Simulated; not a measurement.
# MnAu: how the settings move a relaxation

Aim: see which settings change the result for MnAu, by how much, and at what cost.

Program: an electronic-structure code. Level of theory: reference: DFT, PBE, PAW with the program's default frozen-core files, scalar-relativistic. These are calculated values, not measurements.

## (1) Starting point

Symmetry: P4/mmm, No. 123, tetragonal system. The conventional cell has a = 3.189 Å, b = 3.189 Å, c = 3.310 Å, α = 90.00°, β = 90.00°, γ = 90.00°. Mn (site symmetry 4/mmm) has 8 Au at 2.80 Å and 6 Mn at 3.19 to 3.31 Å as nearest neighbours. Around Au (site symmetry 4/mmm) lie 8 Mn at 2.80 Å and 6 Au at 3.19 to 3.31 Å.

Coordinates:

```
Mn Au
1.0
     3.18872    0.00000    0.00000
     0.00000    3.18872    0.00000
     0.00000    0.00000    3.30986
Mn Au
1 1
Direct
  0.50000 0.50000 0.50000
  0.00000 0.00000 0.00000
```

## (2) The reference run

Contents of input.yaml:

```yaml
crystal:
  lattice:
    - [3.188725, 0.0, 0.0]
    - [0.0, 3.188725, 0.0]
    - [0.0, 0.0, 3.309863]
  atoms:
    - { symbol: Mn, position: [0.5, 0.5, 0.5], spin: 4.0 }
    - { symbol: Au, position: [0.0, 0.0, 0.0] }
magnetization:
  spin_polarized: true
kpoints:
  mp_grid: { grid: [13, 13, 12] }
scf:
  occupations: { method: fermi_dirac, width: 0.05 }
hamiltonian:
  xc: pbe
  pseudopotentials: { kind: paw }
output:
  forces: true
  stress: true
relax:
  f_tol: 0.005
  max_steps: 50
  cell: {}
```

Launch:

```console
$ dft run input.yaml --threads 1 --pin off --max-ram 3072MiB --backend cpu --events-out ev --progress --plain --runs-dir out
```

Excerpt of the output:

```text
[...]
Basis set: ecut = 420 eV, 675 PW (Γ), exchange–correlation on 48×48×48 points (8 copies of the dense FFT grid, shifted against one another)
[...]
Magnetic group: BNS 123.339 (UNI 999), of the structure as read, at distance tolerance 3.2e-5 Å
k-points: 196 of 2028
[...]
SCF iter   1: F=—  HF=-17052.779205 eV  |F-HF|=—  |Δ(HF+E_count)|=         —  Δρ=1.83e-1 (↑1.54e-1 ↓1.83e-1)  dr2=5.57e1  dr2_m=1.24e-1  M=3.779 μB ∫|m|=3.811 μB  β_m=0.30  ethr=3.10e-3  ⟨swp⟩=4.6  Hψ=33116  notcnv=0
[...]
preconditioner: auto → none  [metal: Δε(μ)=0.001 eV  Ē_g=7.738 eV  σ=0.050 eV  W_gap=0.01  n_scr=6 (ndim 8)  ℏωp=27.2 eV  f_vac=0.000  D(μ)=4.28/eV (n_scr^D=80)  sad-step TF]
SCF iter   2: F=—  HF=-17049.315290 eV  |F-HF|=—  |Δ(HF+E_count)|=    3.46e0  Δρ=5.52e-2 (↑5.09e-2 ↓5.52e-2)  dr2=6.97e0  dr2_m=2.24e-2  M=3.937 μB ∫|m|=4.010 μB  β_m=0.36  ethr=3.10e-3  ⟨swp⟩=3.1  Hψ=22960  notcnv=0  defer=60
[...]
relax step   1: F+E_penalty+E_count = -17048.16136101 eV  Δ(F+E_penalty+E_count) = +0.000e0 eV  max|allowed force component| = 2.035e-28 eV/Å  Δτ_max = 0.0000 Å  P = -1.503 GPa  Ω = 33.655 Å³  (12 SCF iters, dr2 threshold 1.00e-7 eV, accepted)
[...]
Basis set: ecut = 420 eV, 643 PW (Γ), exchange–correlation on 48×48×48 points (8 copies of the dense FFT grid, shifted against one another)
[...]
relax step   2: F+E_penalty+E_count = -17048.16279735 eV  Δ(F+E_penalty+E_count) = -1.436e-3 eV  max|allowed force component| = 5.108e-29 eV/Å  Δτ_max = 0.0000 Å  P = +1.302 GPa  Ω = 32.845 Å³  energy of the carried Pulay correction = +3.328e-4 eV  (7 SCF iter
[...]
relax step   3: F+E_penalty+E_count = -17048.16417235 eV  Δ(F+E_penalty+E_count) = -1.375e-3 eV  max|allowed force component| = 5.266e-29 eV/Å  Δτ_max = 0.0000 Å  P = +0.007 GPa  Ω = 33.206 Å³  energy of the carried Pulay correction = +1.845e-4 eV  (8 SCF iter
[...]
relax step   4: F+E_penalty+E_count = -17048.16428340 eV  Δ(F+E_penalty+E_count) = -1.110e-4 eV  max|allowed force component| = 5.226e-29 eV/Å  Δτ_max = 0.0000 Å  P = -0.017 GPa  Ω = 33.217 Å³  energy of the carried Pulay correction = +1.811e-4 eV  (7 SCF iter
[...]
relax step   5: F+E_penalty+E_count = -17048.16436962 eV  Δ(F+E_penalty+E_count) = -8.622e-5 eV  max|allowed force component| = 1.341e-28 eV/Å  Δτ_max = 0.0000 Å  P = +0.001 GPa  Ω = 33.216 Å³  energy of the carried Pulay correction = +1.827e-4 eV  (6 SCF iter
[...]
SCF iter   7: F=—  HF=-17048.164187 eV  |F-HF|=—  |Δ(HF+E_count)|=  3.35e-10  Δρ=1.19e-7 (↑1.19e-7 ↓9.21e-8)  dr2=1.26e-11  dr2_m=2.47e-13  M=4.129 μB ∫|m|=4.277 μB  β_m=0.79  ethr=1.00e-12  ⟨swp⟩=1.8  Hψ=11261  notcnv=0
SCF iter   8: F=-17048.164187 eV  HF=-17048.164187 eV  |F-HF|=7.28e-12  |Δ(HF+E_count)|=  1.09e-11  Δρ=4.02e-8 (↑2.18e-8 ↓4.02e-8)  dr2=1.44e-12  dr2_m=4.26e-14  M=4.129 μB ∫|m|=4.277 μB  ethr=1.00e-12  ⟨swp⟩=3.9  Hψ=35332  notcnv=0
[...]
relax step   6: F+E_penalty+E_count = -17048.16418669 eV  Δ(F+E_penalty+E_count) = +1.829e-4 eV  max|allowed force component| = 1.341e-28 eV/Å  Δτ_max = 0.0000 Å  P = +0.003 GPa  Ω = 33.216 Å³  stress off target by 2.53e-2 GPa  SCF on the basis re-selected at 
[...]
SCF converged after 8 iterations
Magnetization: 4.1288 μB (19.0644 up, 14.9356 down)
[...]
Free energy (F): -17048.164187 eV
[...]
E sigma→0 (E₀):  -17048.159005 eV
[...]
Fermi energy:    17.349912 eV
[...]
  P = ⅓ Tr σ = 0.0029 GPa (0.029 kbar)
--- Relaxed structure (5 steps of the walk, 5 accepted, 1 SCFs on fresh bases) ---
[...]
```

Wall time 81 s (1 thread of Intel Xeon Platinum 8488C (Sapphire Rapids), shared host); peak memory 0.61 GiB.

## (3) Variant: xc r2scan, hubbard.sites [{species: Au, l: d, u_eff: 5.0}], hubbard.double_counting amf

Edit input.yaml of step 2 so:

```diff
@@ -15,4 +15,5 @@
 hamiltonian:
-  xc: pbe
+  xc: r2scan
   pseudopotentials: { kind: paw }
+  hubbard: { sites: [{ species: Au, l: d, u_eff: 5.0 }], double_counting: amf }
 output:
```

Launch:

```console
$ dft run input.yaml --threads 1 --pin off --max-ram 3072MiB --backend cpu --events-out ev --progress --plain --runs-dir out
```

Log:

```text
Mn: projections on atomic orbitals take those of the free atom [Ne] 3s2 3p6 3d5 4s2, of charge +0.00 (hamiltonian.pseudopotentials.projection_atoms); the dataset's partial waves leave at most 9.0e-7 of an orbital's norm unspanned inside its sphere
Au: projections on atomic orbitals take those of the free atom [Kr 4d10 4f14] 5s2 5p6 5d10 6s1, of charge +0.00 (hamiltonian.pseudopotentials.projection_atoms); the dataset's partial waves leave at most 9.9e-5 of an orbital's norm unspanned inside its sphere
Engine: dft
Pseudopotentials: kind: paw
Pseudopotential: Mn, paw, valence charge 15, recommended cutoff 500 eV (meta_gga)
Pseudopotential: Au, paw, valence charge 19, recommended cutoff 500 eV (meta_gga)
Functional definition: r2SCAN
  parameter k0 = 0.174
  parameter k1 = 0.065
  parameter a1 = 4.9479
  exchange = r2scan_x(k0 = k0, k1 = k1, a1 = a1)
  correlation = r2scan_c
Crystal: 2 atoms, lattice volume = 33.655 Å³
Basis set: ecut = 500 eV, 857 PW (Γ), exchange–correlation on 96×96×100 points (64 copies of the dense FFT grid, shifted against one another)
Bands: 23, of which v1, the nominal top of the filled ones, is band 17 counted from 1 (16 counted from 0)
Symmetry: 16 space group operations
Space group: P4/mmm (ITA 123), of the structure as read, at distance tolerance 3.2e-5 Å
Magnetic group: BNS 123.339 (UNI 999), of the structure as read, at distance tolerance 3.2e-5 Å
k-points: 196 of 2028
Non-local potential: Mn, projectors of the file, l = 0: 3, l = 1: 2, l = 2: 3, l = 3: 1
Non-local potential: Au, projectors of the file, l = 0: 3, l = 1: 2, l = 2: 2, l = 3: 1
PAW form: soft (Blöchl's): semilocal exchange-correlation on the pseudo side does not see the compensation charge
PAW frozen core: Mn, regenerated for the run's functional (the file was generated under x = pbe(κ = 0.804, μ = 0.2195149727645171), c = pbe(β = 0.06672455060314922))
PAW frozen core: Au, regenerated for the run's functional (the file was generated under x = pbe(κ = 0.804, μ = 0.2195149727645171), c = pbe(β = 0.06672455060314922))
PAW one-centre angular grid: Mn, 590 points (default); XC on 160 Gauss nodes
PAW one-centre angular grid: Au, 590 points (default); XC on 160 Gauss nodes
Initial density: superposition of atomic densities (chi_scale 0.1, normalization cell, long waves kept (reshape's long-wave potential 0.00 eV rms))
Starting moments: Σ|m| = 4 μB on 1 of 2 sites
Initial wavefunctions: pseudopotential atomic-orbital guess
Functional: x = r2scan, c = r2scan; τ floored in thin density (d = 2e-4 eV/Å³)
SCF iter   1: F=—  HF=-17082.379175 eV  |F-HF|=—  |Δ(HF+E_count)|=         —  Δρ=5.32e-1 (↑2.21e-1 ↓5.32e-1)  dr2=2.44e2  dr2_τ=1.75e0  dr2_m=1.12e1  M=0.871 μB ∫|m|=0.915 μB  β_m=0.30  ethr=3.10e-3  ⟨swp⟩=4.7  Hψ=33143  notcnv=0
preconditioner: auto → none  [metal: Δε(μ)=0.001 eV  Ē_g=8.978 eV  σ=0.050 eV  W_gap=0.00  n_scr=6 (ndim 8)  ℏωp=27.2 eV  f_vac=0.000  D(μ)=3.65/eV (n_scr^D=56)  sad-step TF]
SCF iter   2: F=—  HF=-17067.927737 eV  |F-HF|=—  |Δ(HF+E_count)|=    1.45e1  Δρ=1.34e-1 (↑1.09e-1 ↓1.34e-1)  dr2=1.33e1  dr2_τ=1.48e0  dr2_m=2.60e-1  M=3.638 μB ∫|m|=3.685 μB  β_m=1.00  ethr=3.10e-3  ⟨swp⟩=4.0  Hψ=26208  notcnv=0  defer=88  κ⁻¹=1.0e0(r=1)
SCF iter   3: F=—  HF=-17067.023298 eV  |F-HF|=—  |Δ(HF+E_count)|=   9.04e-1  Δρ=8.05e-2 (↑2.63e-2 ↓8.05e-2)  dr2=1.49e0  dr2_τ=7.94e-2  dr2_m=6.25e-1  M=4.133 μB ∫|m|=4.273 μB  β_m=1.00  ethr=3.10e-3  ⟨swp⟩=3.6  Hψ=22427  notcnv=0  defer=289  κ⁻¹=6.0e-3(r=2)
SCF iter   4: F=—  HF=-17066.829343 eV  |F-HF|=—  |Δ(HF+E_count)|=   1.94e-1  Δρ=2.74e-2 (↑1.16e-2 ↓2.74e-2)  dr2=3.16e-1  dr2_τ=9.34e-3  dr2_m=4.11e-2  M=4.241 μB ∫|m|=4.415 μB  β_m=1.00  ethr=3.10e-3  ⟨swp⟩=2.2  Hψ=15827  notcnv=0  defer=274  κ⁻¹=1.2e-4(r=3)
SCF iter   5: F=—  HF=-17067.377487 eV  |F-HF|=—  |Δ(HF+E_count)|=   5.48e-1  Δρ=1.02e-2 (↑5.26e-3 ↓1.02e-2)  dr2=2.42e-2  dr2_τ=1.62e-3  dr2_m=1.47e-2  M=4.287 μB ∫|m|=4.475 μB  β_m=1.20  ethr=9.30e-4  ⟨swp⟩=3.2  Hψ=17438  notcnv=0  defer=272
Mixer restart at iter 5: flushing history
spin-set hold released at iteration 5 (site moments contracting): the magnetisation degrees of freedom join the quasi-Newton model from the next iteration; the mixer history was flushed
SCF iter   6: F=—  HF=-17067.639334 eV  |F-HF|=—  |Δ(HF+E_count)|=   2.62e-1  Δρ=3.15e-3 (↑3.15e-3 ↓2.16e-3)  dr2=1.77e-3  dr2_τ=1.20e-4  dr2_m=1.15e-3  M=4.303 μB ∫|m|=4.501 μB  β_m=1.20  ethr=7.12e-5  ⟨swp⟩=2.3  Hψ=18583  notcnv=0  defer=270  κ⁻¹=1.0e0(r=1)
SCF iter   7: F=—  HF=-17067.860829 eV  |F-HF|=—  |Δ(HF+E_count)|=   2.21e-1  Δρ=2.77e-3 (↑1.41e-3 ↓2.77e-3)  dr2=4.52e-3  dr2_τ=7.30e-5  dr2_m=4.79e-4  M=4.325 μB ∫|m|=4.529 μB  β_m=1.20  ethr=5.20e-6  ⟨swp⟩=2.1  Hψ=18253  notcnv=0  defer=269  κ⁻¹=1.2e-1(r=2)
SCF iter   8: F=—  HF=-17068.027766 eV  |F-HF|=—  |Δ(HF+E_count)|=   1.67e-1  Δρ=1.50e-3 (↑8.00e-4 ↓1.50e-3)  dr2=1.26e-3  dr2_τ=1.96e-5  dr2_m=2.06e-4  M=4.350 μB ∫|m|=4.561 μB  β_m=1.20  ethr=5.20e-6  ⟨swp⟩=2.1  Hψ=17766  notcnv=0  defer=275  κ⁻¹=2.3e-2(r=3)
SCF iter   9: F=—  HF=-17068.080166 eV  |F-HF|=—  |Δ(HF+E_count)|=   5.24e-2  Δρ=4.28e-4 (↑3.73e-4 ↓4.28e-4)  dr2=2.01e-4  dr2_τ=4.16e-6  dr2_m=1.07e-6  M=4.368 μB ∫|m|=4.585 μB  β_m=1.20  ethr=3.71e-6  ⟨swp⟩=2.0  Hψ=17542  notcnv=0  defer=277  κ⁻¹=1.3e-3(r=4)
SCF iter  10: F=—  HF=-17068.082926 eV  |F-HF|=—  |Δ(HF+E_count)|=   2.76e-3  Δρ=4.06e-4 (↑2.27e-4 ↓4.06e-4)  dr2=4.79e-5  dr2_τ=1.03e-6  dr2_m=1.93e-5  M=4.371 μB ∫|m|=4.590 μB  β_m=1.20  ethr=5.91e-7  ⟨swp⟩=2.0  Hψ=16207  notcnv=0  defer=277  κ⁻¹=5.2e-4(r=5)
SCF iter  11: F=—  HF=-17068.083790 eV  |F-HF|=—  |Δ(HF+E_count)|=   8.64e-4  Δρ=1.37e-4 (↑8.53e-5 ↓1.37e-4)  dr2=3.75e-6  dr2_τ=2.25e-7  dr2_m=1.76e-6  M=4.373 μB ∫|m|=4.593 μB  β_m=1.20  ethr=1.41e-7  ⟨swp⟩=2.0  Hψ=16042  notcnv=0  defer=277  κ⁻¹=1.1e-4(r=6)
SCF iter  12: F=—  HF=-17068.083905 eV  |F-HF|=—  |Δ(HF+E_count)|=   1.15e-4  Δρ=5.39e-5 (↑5.39e-5 ↓5.17e-5)  dr2=6.37e-7  dr2_τ=4.25e-8  dr2_m=3.57e-7  M=4.374 μB ∫|m|=4.594 μB  β_m=1.20  ethr=1.10e-8  ⟨swp⟩=2.0  Hψ=15045  notcnv=0  defer=277  κ⁻¹=4.9e-6(r=7)
SCF iter  13: F=—  HF=-17068.083944 eV  |F-HF|=—  |Δ(HF+E_count)|=   3.91e-5  Δρ=1.56e-5 (↑1.27e-5 ↓1.56e-5)  dr2=1.72e-7  dr2_τ=3.38e-9  dr2_m=2.59e-9  M=4.375 μB ∫|m|=4.595 μB  β_m=1.20  ethr=1.87e-9  ⟨swp⟩=2.8  Hψ=16102  notcnv=0  defer=277  κ⁻¹=9.4e-7(r=8)
SCF iter  14: F=—  HF=-17068.083945 eV  |F-HF|=—  |Δ(HF+E_count)|=   5.77e-7  Δρ=6.72e-6 (↑6.72e-6 ↓6.43e-6)  dr2=3.15e-8  dr2_τ=7.50e-10  dr2_m=6.19e-11  M=4.375 μB ∫|m|=4.595 μB  β_m=1.20  ethr=2.94e-10  ⟨swp⟩=4.1  Hψ=30080  notcnv=0  κ⁻¹=1.6e-6(r=8)
SCF iter  15: F=-17068.083945 eV  HF=-17068.083945 eV  |F-HF|=4.42e-8  |Δ(HF+E_count)|=   3.04e-8  Δρ=2.93e-6 (↑2.93e-6 ↓2.86e-6)  dr2=7.64e-9  dr2_τ=1.27e-10  dr2_m=7.30e-11  M=4.375 μB ∫|m|=4.595 μB  ethr=9.27e-11  ⟨swp⟩=3.0  Hψ=23943  notcnv=0
SCF 1 converged in 15 iterations: F = -17068.083945 eV  dr2 = 7.64e-9
relax step   1: F+E_penalty+E_count = -17068.08394482 eV  Δ(F+E_penalty+E_count) = +0.000e0 eV  max|allowed force component| = 2.146e-28 eV/Å  Δτ_max = 0.0000 Å  P = -1.733 GPa  Ω = 33.655 Å³  (15 SCF iters, dr2 threshold 1.00e-7 eV, accepted)
[... 17 lines left out ...]
relax step   2: F+E_penalty+E_count = -17068.08543710 eV  Δ(F+E_penalty+E_count) = -1.492e-3 eV  max|allowed force component| = 6.508e-30 eV/Å  Δτ_max = 0.0000 Å  P = +1.773 GPa  Ω = 32.722 Å³  energy of the carried Pulay correction = +7.041e-4 eV  (9 SCF iters, dr2 threshold 2.00e-7 eV, accepted)
[... 24 lines left out ...]
relax step   4: F+E_penalty+E_count = -17068.08820417 eV  Δ(F+E_penalty+E_count) = -3.721e-4 eV  max|allowed force component| = 3.226e-28 eV/Å  Δτ_max = 0.0000 Å  P = -0.075 GPa  Ω = 33.171 Å³  energy of the carried Pulay correction = +3.583e-4 eV  (6 SCF iters, dr2 threshold 1.67e-7 eV, accepted)
[... 25 lines left out ...]
relax step   6: F+E_penalty+E_count = -17068.08819016 eV  Δ(F+E_penalty+E_count) = +3.276e-4 eV  max|allowed force component| = 2.505e-29 eV/Å  Δτ_max = 0.0000 Å  P = -0.002 GPa  Ω = 33.135 Å³  stress off target by 3.02e-2 GPa  SCF on the basis re-selected at this cell (its energy is not comparable with the rows above)  (8 SCF iters)
[... 1 line left out ...]
SCF converged after 8 iterations
Stability not checked: this state was not tested for a lower state beside it, because the mixer in use, unlike msr1, does not test its closes by its own steps (another_mixer; see scf.mixing.algorithm and scf.lower_state_search)
Magnetization: 4.3420 μB (19.1710 up, 14.8290 down)
Absolute magnetization: 4.5717 μB (∫|ρ↑−ρ↓|, with the PAW one-centre terms)
Spin contamination: 0.1673 ħ² per cell (⟨S²⟩ above its minimum at these occupations)
Per-site moments (μB) at R_I (Å): [(4.207170772301997, 1.1474174481737527), (0.08136774339404956, 1.1474174481737527)]
Free energy (F): -17068.088190 eV
Harris-Foulkes:  -17068.088190 eV  (|F-HF|=2.29e-10)
Internal energy: -17068.082491 eV  (E = F + TS)
E sigma→0 (E₀):  -17068.085341 eV
Entropy (-TS):   -0.005699 eV (-2.850 meV/atom)
Fermi energy:    17.490386 eV
--- Per-component energies (eV) ---
  E_band       = -523.617405
  E_kinetic    = 903.842503
  E_local      = -3724.457678  (includes V_loc(G=0)·N_el)
  E_nonlocal   = 325.652885
  E_hartree    = 1551.567319
  E_xc         = -326.328225
  E_vxc        = -466.862379  (∫ρ·V_xc dr)
  E_hubbard    = -0.000964  (on-site DFT+U / exact-exchange correction)
  E_vhub       = -0.001927  (the Hubbard potential's part of the band-sum identity)
  E_paw        = -11046.242286  (= ΣΔE_a)
  E_vpaw       = -697.402180  (= ΣTr[D̂ρ^β])
  E_aug_tail   = 0.000698  (compensation charges beyond the density's cutoff)
  E_vtau       = 32.476042  (kinetic-family band-sum trace: ∫τ·v_τ [+ j·A + Jᵃ·Aᵃ] dr)
  E_ewald      = -4751.657377
  E_core_change = -0.459367  (= ΣΔE_core)
  E_smearing   = -0.005699  (= −TS)
  E_closure    = 0.000000  (closes the sum)
  Σ components = -17068.088190   (vs F -17068.088190, Δ=0.00e0)
DFT+U double counting: amf (around mean field; hamiltonian.hubbard.double_counting)
--- Forces (eV/Å), atoms counted from 1 ---
  atom   1  Mn     0.00000000     0.00000000     0.00000000
  atom   2  Au     0.00000000    -0.00000000     0.00000000
  max |Σ_I F_I| component: 5.09e-29 eV/Å
--- Stress (GPa, compression-positive) ---
        0.012679       0.000000       0.000000
        0.000000       0.012679       0.000000
        0.000000       0.000000      -0.030232
  P = ⅓ Tr σ = -0.0016 GPa (-0.016 kbar)
Occupation matrices written to <dir>
--- The result so far, ahead of a search for a lower minimum behind the relaxation; the run's own can be another ---
--- Relaxed structure (5 steps of the walk, 5 accepted, 1 SCFs on fresh bases) ---
  F+E_penalty+E_count = -17068.08819016 eV   max|allowed force component| = 2.505e-29 eV/Å   (the final SCF, on the basis selected at the relaxed cell)
  cell:  # Å, volume = 33.1351 Å³
    - [3.205063177110373, -9.510707812709835e-35, 0.0]
    - [-9.510707812709835e-35, 3.205063177110373, 0.0]
    - [0.0, 0.0, 3.2256373173842547]
  atoms:
    - { symbol: Mn, position: [0.5, 0.5, 0.5] }
    - { symbol: Au, position: [-2.80520954676784e-34, -3.090685034706367e-35, 0.0] }
--- Search for a lower minimum behind the relaxation: the rows below count on from the relaxation's ---
[... 7 lines left out ...]
spin-set hold released at iteration 5 (site moments contracting): the magnetisation degrees of freedom join the quasi-Newton model from the next iteration; the mixer history was flushed
[... 10 lines left out ...]
SCF 1 converged in 15 iterations: F = -17068.088190 eV  dr2 = 8.57e-9
SCF converged after 8 iterations
Stability not checked: this state was not tested for a lower state beside it, because the mixer in use, unlike msr1, does not test its closes by its own steps (another_mixer; see scf.mixing.algorithm and scf.lower_state_search)
Magnetization: 4.3420 μB (19.1710 up, 14.8290 down)
Absolute magnetization: 4.5717 μB (∫|ρ↑−ρ↓|, with the PAW one-centre terms)
Spin contamination: 0.1673 ħ² per cell (⟨S²⟩ above its minimum at these occupations)
Per-site moments (μB) at R_I (Å): [(4.207170772301997, 1.1474174481737527), (0.08136774339404956, 1.1474174481737527)]
Free energy (F): -17068.088190 eV
Harris-Foulkes:  -17068.088190 eV  (|F-HF|=2.29e-10)
Internal energy: -17068.082491 eV  (E = F + TS)
E sigma→0 (E₀):  -17068.085341 eV
Entropy (-TS):   -0.005699 eV (-2.850 meV/atom)
Fermi energy:    17.490386 eV
--- Per-component energies (eV) ---
  E_band       = -523.617405
  E_kinetic    = 903.842503
  E_local      = -3724.457678  (includes V_loc(G=0)·N_el)
  E_nonlocal   = 325.652885
  E_hartree    = 1551.567319
  E_xc         = -326.328225
  E_vxc        = -466.862379  (∫ρ·V_xc dr)
  E_hubbard    = -0.000964  (on-site DFT+U / exact-exchange correction)
  E_vhub       = -0.001927  (the Hubbard potential's part of the band-sum identity)
  E_paw        = -11046.242286  (= ΣΔE_a)
  E_vpaw       = -697.402180  (= ΣTr[D̂ρ^β])
  E_aug_tail   = 0.000698  (compensation charges beyond the density's cutoff)
  E_vtau       = 32.476042  (kinetic-family band-sum trace: ∫τ·v_τ [+ j·A + Jᵃ·Aᵃ] dr)
  E_ewald      = -4751.657377
  E_core_change = -0.459367  (= ΣΔE_core)
  E_smearing   = -0.005699  (= −TS)
  E_closure    = 0.000000  (closes the sum)
  Σ components = -17068.088190   (vs F -17068.088190, Δ=0.00e0)
DFT+U double counting: amf (around mean field; hamiltonian.hubbard.double_counting)
--- Forces (eV/Å), atoms counted from 1 ---
  atom   1  Mn     0.00000000     0.00000000     0.00000000
  atom   2  Au     0.00000000    -0.00000000     0.00000000
  max |Σ_I F_I| component: 5.09e-29 eV/Å
--- Stress (GPa, compression-positive) ---
        0.012679       0.000000       0.000000
        0.000000       0.012679       0.000000
        0.000000       0.000000      -0.030232
  P = ⅓ Tr σ = -0.0016 GPa (-0.016 kbar)
--- Relaxed structure (5 steps of the walk, 5 accepted, 1 SCFs on fresh bases) ---
  F+E_penalty+E_count = -17068.08819016 eV   max|allowed force component| = 2.505e-29 eV/Å   (the final SCF, on the basis selected at the relaxed cell)
  cell:  # Å, volume = 33.1351 Å³
    - [3.205063177110373, -9.510707812709835e-35, 0.0]
    - [-9.510707812709835e-35, 3.205063177110373, 0.0]
    - [0.0, 0.0, 3.2256373173842547]
  atoms:
    - { symbol: Mn, position: [0.5, 0.5, 0.5] }
    - { symbol: Au, position: [-2.80520954676784e-34, -3.090685034706367e-35, 0.0] }
```

Wall time 4.2 min (1 thread of Intel Xeon Platinum 8488C (Sapphire Rapids), shared host); peak memory 0.77 GiB.

After a change of functional the difference of the totals has no physical meaning; the absolute moment goes from 4.28 to 4.57 μB and the final volume goes from 33.22 to 33.14 Å³. The Hubbard U changed too. Cost: 67 SCF cycles against 48, 4.2 min against 81 s.

## (4) Comparison

| run | ending | energy change | pressure (GPa) | abs. moment (μB) | force (eV/Å) | cycles | time |
| --- | --- | --- | --- | --- | --- | --- | --- |
| reference | converged | - | 0.0 | 4.28 | 0.00 | 48 | 81 s |
| 1: xc r2scan, hubbard.sites [{species: Au, l: d, u_eff: 5.0}], hubbard.double_counting amf | converged | not comparable | 0.0 | 4.57 | 0.00 | 67 | 4.2 min |

What this shows: After a change of functional the difference of the totals has no physical meaning; the absolute moment goes from 4.28 to 4.57 μB and the final volume goes from 33.22 to 33.14 Å³. The Hubbard U changed too. Cost: 67 SCF cycles against 48, 4.2 min against 81 s. A changed U is a change of model: its shifts are not errors of convergence.
